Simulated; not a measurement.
# SiAs (quartet): correlated methods under varied settings

Aim: run SiAs (quartet) at one geometry under a spread of methods and options, and see what each costs and gives.

The runs use an electronic-structure code, Gaussian basis; the settings change from run to run.

19 further runs of the same task are left out: 6 that didn't finish, 13 set aside as unsound or not needed. Runs told in other sessions of the task aren't counted.

### 1 What is computed

The geometry is a PBE0/def2-TZVP stationary point (not a proven minimum). No spin-orbit coupling is included. The filled d shell of As may be among the frozen orbitals whatever the setting's name suggests.

2 atoms, charge 0, spin multiplicity 4.

Atoms are counted from 1 here; the program's logs count them from 0.

Bond lengths: Si1–As2 2.454 Å.

### 2 HF (ROHF)/6-31G

The input, in.yaml:

```yaml
crystal:
  periodic: [false, false, false]
  atoms:
    - {symbol: Si, position_ang: [0.000000, 0.000000, 0.000000]}
    - {symbol: As, position_ang: [0.000000, 0.000000, 2.453600]}
basis:
  gaussian: {orbitals: 6-31G}
magnetization: {spin_polarized: false, initial_magnetization: 3}
hamiltonian: {xc: hf}
accuracy: high
output: {orbitals: {seedname: orbitals}}
```

Launch:

```
$ dft run in.yaml --threads 1 --pin off --events-out ev --progress --plain --max-ram 2393MiB
```

What it wrote:

```text
Functional definition: HF
  name "HF"
  cite "Fock, Z. Phys. 61, 126 (1930) doi:10.1007/BF01340294"
  parent pbe
  exchange = exact_x
  correlation = 0
670 factors; integrals over basis functions are off by at most 4.5e-9 eV
mean field evaluation 1: about -68645.0234 eV, gradient 5.4e0 eV
mean field evaluation 2: about -68645.0726 eV, gradient 5.5e0 eV
mean field evaluation 4: about -68645.4584 eV, gradient 1.1e0 eV
mean field evaluation 8: about -68645.4762 eV, gradient 1.5e-1 eV
mean field evaluation 16: about -68645.4766 eV, gradient 2.3e-8 eV
mean field evaluation 32: about -68645.4669 eV, gradient 4.0e-1 eV
mean field evaluation 64: about -68644.8948 eV, gradient 2.4e0 eV
mean field evaluation 96: about -68644.7346 eV, gradient 2.7e-6 eV
mean field -68645.47660680 eV, -2522.6747357245 hartree, gradient 2.3e-8 eV, S^2 3.750000; 5 other end points of the search recorded, 0 dependent functions left out
reference -68645.47660680 eV, -2522.6747357245 hartree; 25, 22 occupied and 17, 20 virtual orbitals, 670 factors
Total energy: -68645.47660680 eV, -2522.6747357245 hartree
```

Run time: 1.6 s. Hardware: 1 thread of Arm Neoverse V1, shared host.

### 3 MP2 on UHF/cc-pVDZ

The input, in.yaml:

```yaml
crystal:
  periodic: [false, false, false]
  atoms:
    - {symbol: Si, position_ang: [0.000000, 0.000000, 0.000000]}
    - {symbol: As, position_ang: [0.000000, 0.000000, 2.453600]}
basis:
  gaussian: {orbitals: cc-pVDZ}
magnetization: {spin_polarized: true, initial_magnetization: 3}
correlation: {method: mp2, electrons: outside_noble_gas}
output: {forces: true}
```

The command is unchanged.

What it wrote (excerpt; [...] marks lines left out):

```text
Functional definition: HF
  name "HF"
  cite "Fock, Z. Phys. 61, 126 (1930) doi:10.1007/BF01340294"
  parent pbe
[...]
514 factors; integrals over basis functions are off by at most 1.2e-3 eV
[...]
mean field -68655.17929825 eV, -2523.0313030589 hartree, gradient 2.6e-6 eV, S^2 3.787121; 14 other end points of the search recorded, 0 dependent functions left out
19 core orbitals not correlated: weight in the atoms' cores, before any rotation towards them, 1.000 or more for the frozen orbitals, at most 0.000 for the correlated occupied ones
reference -68655.17929825 eV, -2523.0313030589 hartree; 6, 3 occupied and 20, 23 virtual orbitals, 514 factors
second order -3.25396824 eV of doubles, -0.00000000 eV of singles
[...]
Total energy: -68658.43326649 eV, -2523.1508841860 hartree
Atom 0 at     0.000000     0.000000     0.000000 Å, force     0.000000     0.000000    -0.262745 eV/Å
Atom 1 at     0.000000     0.000000     2.453600 Å, force     0.000000    -0.000000     0.262745 eV/Å
Dipole moment:     0.000000     0.000000    -0.013832 e Å
```

Wall time 4.5 s (1 thread of Arm Neoverse V1, shared host).

From the report: ⟨S²⟩ of the determinant 3.787 (pure quartet: 3.75).

### 4 HF (UHF)/STO-3G

The input, in.yaml:

```yaml
crystal:
  periodic: [false, false, false]
  atoms:
    - {symbol: Si, position_ang: [0.000000, 0.000000, 0.000000]}
    - {symbol: As, position_ang: [0.000000, 0.000000, 2.453600]}
basis:
  gaussian: {orbitals: STO-3G}
magnetization: {spin_polarized: true, initial_magnetization: 3}
hamiltonian: {xc: hf}
accuracy: high
output: {forces: true, orbitals: {seedname: orbitals}}
```

The command is unchanged.

What it wrote (excerpt; [...] marks lines left out):

```text
Functional definition: HF
  name "HF"
  cite "Fock, Z. Phys. 61, 126 (1930) doi:10.1007/BF01340294"
  parent pbe
[...]
365 factors; integrals over basis functions are off by at most 4.9e-9 eV
[...]
mean field -67886.28363476 eV, -2494.7749086017 hartree, gradient 2.5e-8 eV, S^2 3.766481; 1 other end points of the search recorded, 0 dependent functions left out
[...]
reference -67886.28363476 eV, -2494.7749086017 hartree; 25, 22 occupied and 2, 5 virtual orbitals, 365 factors
Total energy: -67886.28363476 eV, -2494.7749086017 hartree
Atom 0 at     0.000000     0.000000     0.000000 Å, force    -0.000000     0.000000     0.937555 eV/Å
Atom 1 at     0.000000     0.000000     2.453600 Å, force     0.000000    -0.000000    -0.937555 eV/Å
Dipole moment:     0.000000    -0.000000    -0.403083 e Å
```

Run time: 0.6 s. Hardware: 1 thread of Arm Neoverse V1, shared host.

From the report: ⟨S²⟩ of the determinant 3.766 (pure quartet: 3.75).

### 5 NEVPT4(SD)(5,7)/cc-pVDZ

The input, in.yaml:

```yaml
crystal:
  periodic: [false, false, false]
  atoms:
    - {symbol: Si, position_ang: [0.000000, 0.000000, 0.000000]}
    - {symbol: As, position_ang: [0.000000, 0.000000, 2.453600]}
basis:
  gaussian: {orbitals: cc-pVDZ}
magnetization: {spin_polarized: false, initial_magnetization: 3}
correlation: {method: fic_nevpt4_sd, electrons: outside_noble_gas, active_space: {window: {electrons: 5, orbitals: 7}}}
```

Launched as before.

What it wrote:

```text
Functional definition: HF
  name "HF"
  cite "Fock, Z. Phys. 61, 126 (1930) doi:10.1007/BF01340294"
  parent pbe
  exchange = exact_x
  correlation = 0
514 factors; integrals over basis functions are off by at most 1.2e-3 eV
mean field evaluation 1: about -68654.5190 eV, gradient 5.8e0 eV
mean field evaluation 2: about -68654.5206 eV, gradient 5.8e0 eV
mean field evaluation 4: about -68654.9297 eV, gradient 8.5e-1 eV
mean field evaluation 8: about -68654.9438 eV, gradient 5.3e-4 eV
mean field evaluation 16: about -68654.9438 eV, gradient 3.9e-5 eV
mean field evaluation 32: about -68654.0471 eV, gradient 2.0e-4 eV
mean field evaluation 64: about -68654.5843 eV, gradient 5.0e0 eV
mean field -68654.94380980 eV, -2523.0226490177 hartree, gradient 2.8e-6 eV, S^2 3.750000; 11 other end points of the search recorded, 0 dependent functions left out
reference -68654.94380980 eV, -2523.0226490177 hartree; 25, 22 occupied and 20, 23 virtual orbitals, 514 factors
state -68655.68798444 eV, -2523.0499969316 hartree
state -68655.68798444 eV, -2523.0499969316 hartree; corrected -68659.33005239 eV, -2523.1838404598 hartree
Total energy: -68659.33005239 eV, -2523.1838404598 hartree
```

Wall time 9 s (1 thread of Arm Neoverse V1, shared host).

From the report: 62 determinants; active occupations 1.96, 1.00, 1.00, 1.00, 0.02, 0.01, 0.01.

### 6 CASSCF(7,6)/cc-pVDZ

Edit in.yaml of step 5 so:

```diff
@@ -8,2 +8,2 @@
 magnetization: {spin_polarized: false, initial_magnetization: 3}
-correlation: {method: fic_nevpt4_sd, electrons: outside_noble_gas, active_space: {window: {electrons: 5, orbitals: 7}}}
+correlation: {active_space: {window: {electrons: 7, orbitals: 6}}}
```

Same command.

What it wrote (excerpt; [...] marks lines left out):

```text
Functional definition: HF
  name "HF"
  cite "Fock, Z. Phys. 61, 126 (1930) doi:10.1007/BF01340294"
  parent pbe
[...]
514 factors; integrals over basis functions are off by at most 1.2e-3 eV
[...]
mean field -68654.94380980 eV, -2523.0226490177 hartree, gradient 2.8e-6 eV, S^2 3.750000; 11 other end points of the search recorded, 0 dependent functions left out
reference -68654.94380980 eV, -2523.0226490177 hartree; 25, 22 occupied and 20, 23 virtual orbitals, 514 factors
state -68655.39995339 eV, -2523.0394119854 hartree
the orbitals are reached from a further start. From the first start the search ends at -68655.38126698 eV, -2523.0387252726 hartree
Total energy: -68655.39995339 eV, -2523.0394119854 hartree
```

Run time: 12 s. Hardware: 1 thread of Arm Neoverse V1, shared host.

From the report: 90 determinants; active occupations 2.00, 1.94, 1.00, 1.00, 1.00, 0.06.

### 7 CASSCF(7,8)/def2-SVP

The input, in.yaml:

```yaml
crystal:
  periodic: [false, false, false]
  atoms:
    - {symbol: Si, position_ang: [0.000000, 0.000000, 0.000000]}
    - {symbol: As, position_ang: [0.000000, 0.000000, 2.453600]}
basis:
  gaussian: {orbitals: def2-SVP}
magnetization: {spin_polarized: false, initial_magnetization: 3}
correlation: {active_space: {window: {electrons: 7, orbitals: 8}}}
```

Launched as before.

What it wrote:

```text
Functional definition: HF
  name "HF"
  cite "Fock, Z. Phys. 61, 126 (1930) doi:10.1007/BF01340294"
  parent pbe
  exchange = exact_x
  correlation = 0
482 factors; integrals over basis functions are off by at most 1.1e-3 eV
mean field evaluation 1: about -68645.1452 eV, gradient 5.9e0 eV
mean field evaluation 2: about -68645.1562 eV, gradient 6.0e0 eV
mean field evaluation 4: about -68645.5477 eV, gradient 1.1e0 eV
mean field evaluation 8: about -68645.5602 eV, gradient 1.4e-1 eV
mean field evaluation 16: about -68643.8766 eV, gradient 8.8e0 eV
mean field evaluation 32: about -68644.6171 eV, gradient 3.2e-3 eV
mean field evaluation 64: about -68645.5584 eV, gradient 3.9e-1 eV
mean field evaluation 96: about -68645.5585 eV, gradient 4.1e-1 eV
mean field -68645.56060408 eV, -2522.6778225679 hartree, gradient 1.6e-6 eV, S^2 3.750000; 12 other end points of the search recorded, 0 dependent functions left out
reference -68645.56060408 eV, -2522.6778225679 hartree; 25, 22 occupied and 25, 28 virtual orbitals, 482 factors
state -68646.76290255 eV, -2522.7220062216 hartree
Total energy: -68646.76290255 eV, -2522.7220062216 hartree
```

Run time: 9 s. Hardware: 1 thread of Arm Neoverse V1, shared host.

From the report: 1,568 determinants; active occupations 1.97, 1.92, 1.00, 1.00, 1.00, 0.05, 0.05, 0.01.

### 8 HF (UHF)/cc-pVDZ

The input, in.yaml:

```yaml
crystal:
  periodic: [false, false, false]
  atoms:
    - {symbol: Si, position_ang: [0.000000, 0.000000, 0.000000]}
    - {symbol: As, position_ang: [0.000000, 0.000000, 2.453600]}
basis:
  gaussian: {orbitals: cc-pVDZ}
magnetization: {spin_polarized: true, initial_magnetization: 3}
hamiltonian: {xc: hf}
accuracy: high
output: {forces: true, orbitals: {seedname: orbitals}}
```

The command is unchanged.

What it wrote (excerpt; [...] marks lines left out):

```text
Functional definition: HF
  name "HF"
  cite "Fock, Z. Phys. 61, 126 (1930) doi:10.1007/BF01340294"
  parent pbe
[...]
829 factors; integrals over basis functions are off by at most 4.5e-9 eV
[...]
mean field -68655.17934616 eV, -2523.0313048194 hartree, gradient 8.3e-8 eV, S^2 3.787122; 8 other end points of the search recorded, 0 dependent functions left out
[...]
reference -68655.17934616 eV, -2523.0313048194 hartree; 25, 22 occupied and 20, 23 virtual orbitals, 829 factors
Total energy: -68655.17934616 eV, -2523.0313048194 hartree
Atom 0 at     0.000000     0.000000     0.000000 Å, force     0.000000    -0.000000    -0.265097 eV/Å
Atom 1 at     0.000000     0.000000     2.453600 Å, force    -0.000000     0.000000     0.265097 eV/Å
Dipole moment:     0.000000     0.000000    -0.085720 e Å
```

Run time: 5 s. Hardware: 1 thread of Arm Neoverse V1, shared host.

From the report: ⟨S²⟩ of the determinant 3.787 (pure quartet: 3.75).

### 9 CCSDT on ROHF/cc-pVDZ

The input, in.yaml:

```yaml
crystal:
  periodic: [false, false, false]
  atoms:
    - {symbol: Si, position_ang: [0.000000, 0.000000, 0.000000]}
    - {symbol: As, position_ang: [0.000000, 0.000000, 2.453600]}
basis:
  gaussian: {orbitals: cc-pVDZ}
magnetization: {spin_polarized: false, initial_magnetization: 3}
correlation: {method: ccsdt, electrons: outside_noble_gas}
scf: {lower_state_search: full}
```

The command is unchanged.

What it wrote (excerpt; [...] marks lines left out):

```text
Functional definition: HF
  name "HF"
  cite "Fock, Z. Phys. 61, 126 (1930) doi:10.1007/BF01340294"
  parent pbe
[...]
850 factors; integrals over basis functions are off by at most 1.5e-7 eV
[...]
mean field -68654.94385616 eV, -2523.0226507215 hartree, gradient 2.5e-6 eV, S^2 3.750000; 17 other end points of the search recorded, 0 dependent functions left out
[...]
determinant -68654.94385616 eV, -2523.0226507215 hartree, with singles and doubles -68659.34787100 eV, -2523.1844952819 hartree
determinant -68654.04717566 eV, -2522.9896983209 hartree, with singles and doubles -68658.84914301 eV, -2523.1661673663 hartree
determinant -68653.58795832 eV, -2522.9728223949 hartree, with singles and doubles -68658.30984815 eV, -2523.1463486456 hartree
determinant -68654.94385616 eV, -2523.0226507215 hartree, with singles and doubles -68659.34778217 eV, -2523.1844920175 hartree
determinant -68654.04717566 eV, -2522.9896983209 hartree, with singles and doubles -68658.85999666 eV, -2523.1665662305 hartree
19 core orbitals not correlated: weight in the atoms' cores, before any rotation towards them, 1.000 or more for the frozen orbitals, at most 0.000 for the correlated occupied ones
reference -68654.94385616 eV, -2523.0226507215 hartree; 6, 3 occupied and 20, 23 virtual orbitals, 850 factors
second order -3.39687163 eV of doubles, -0.12605484 eV of singles
cycle   1  -4.14105160 eV  change   -6.2e-1 eV  update   8.2e-2
[...]
cycle  18  -4.57869429 eV  change   -5.8e-7 eV  update   8.1e-7
Total energy: -68659.52255045 eV, -2523.1909146331 hartree
```

It took 14 s on 1 thread of Arm Neoverse V1, shared host.

From the report: correlation -4.5787 eV; T1 0.027; largest double amplitude 0.10.

### 10 HF (ROHF)/6-31G

The input, in.yaml:

```yaml
crystal:
  periodic: [false, false, false]
  atoms:
    - {symbol: Si, position_ang: [0.000000, 0.000000, 0.000000]}
    - {symbol: As, position_ang: [0.000000, 0.000000, 2.453600]}
basis:
  gaussian: {orbitals: 6-31G}
magnetization: {spin_polarized: false, initial_magnetization: 3}
hamiltonian: {xc: hf}
output: {forces: true, orbitals: {seedname: orbitals}}
```

Same command.

What it wrote (excerpt; [...] marks lines left out):

```text
Functional definition: HF
  name "HF"
  cite "Fock, Z. Phys. 61, 126 (1930) doi:10.1007/BF01340294"
  parent pbe
[...]
390 factors; integrals over basis functions are off by at most 4.5e-4 eV
[...]
mean field -68645.47622042 eV, -2522.6747215253 hartree, gradient 2.4e-5 eV, S^2 3.750000; 5 other end points of the search recorded, 0 dependent functions left out
[...]
reference -68645.47622042 eV, -2522.6747215253 hartree; 25, 22 occupied and 17, 20 virtual orbitals, 390 factors
Total energy: -68645.47622042 eV, -2522.6747215253 hartree
Atom 0 at     0.000000     0.000000     0.000000 Å, force     0.000000     0.000000    -1.061738 eV/Å
Atom 1 at     0.000000     0.000000     2.453600 Å, force    -0.000000    -0.000000     1.061738 eV/Å
Dipole moment:     0.000000    -0.000000    -0.135865 e Å
```

Wall time 1.6 s (1 thread of Arm Neoverse V1, shared host).

### 11 All runs side by side

Where basis and cores are those of an earlier UCCSDT(Q)/cc-pVDZ run (-68659.5389 eV), and the records show the same count of frozen orbitals and kind of state, the miss against it is given; a blank cell means that this couldn't be shown.

```tsv
level	correlated	functions	energy (eV)	from UCCSDT(Q) (meV)	time
HF (ROHF)/6-31G		42	-68645.4766		1.6 s
MP2 on UHF/cc-pVDZ	outside noble gas	45	-68658.4333	1105.6	4.5 s
HF (UHF)/STO-3G		27	-67886.2836		0.6 s
NEVPT4(SD)(5,7)/cc-pVDZ	outside noble gas	45	-68659.3301	208.8	9 s
CASSCF(7,6)/cc-pVDZ		45	-68655.4000	4138.9	12 s
CASSCF(7,8)/def2-SVP		50	-68646.7629		9 s
HF (UHF)/cc-pVDZ		45	-68655.1793	4359.5	5 s
CCSDT on ROHF/cc-pVDZ	outside noble gas	45	-68659.5226	16.3	14 s
HF (ROHF)/6-31G		42	-68645.4762		1.6 s
```

### 12 What came out

| quantity | value |
| --- | --- |
| runs | 9 |
| quickest | HF (UHF)/STO-3G, 0.6 s |
| slowest | CCSDT on ROHF/cc-pVDZ, 14 s |

**Reading.** Total energies in different bases, with other cores or another treatment of relativity can't be set against each other. «valence» and «outside noble gas» are the program's key words; the logs give how many orbitals each freezes, and for Ga to Kr the 3d shell needn't follow the word's plain sense. CCSDT on ROHF/cc-pVDZ took 23 times as long as HF (UHF)/STO-3G; the jobs differ in more than the method. Among the correlated runs with a miss given, it spans +16 to +1106 meV. Hartree-Fock, CASSCF and CASCI lack dynamic correlation by design.
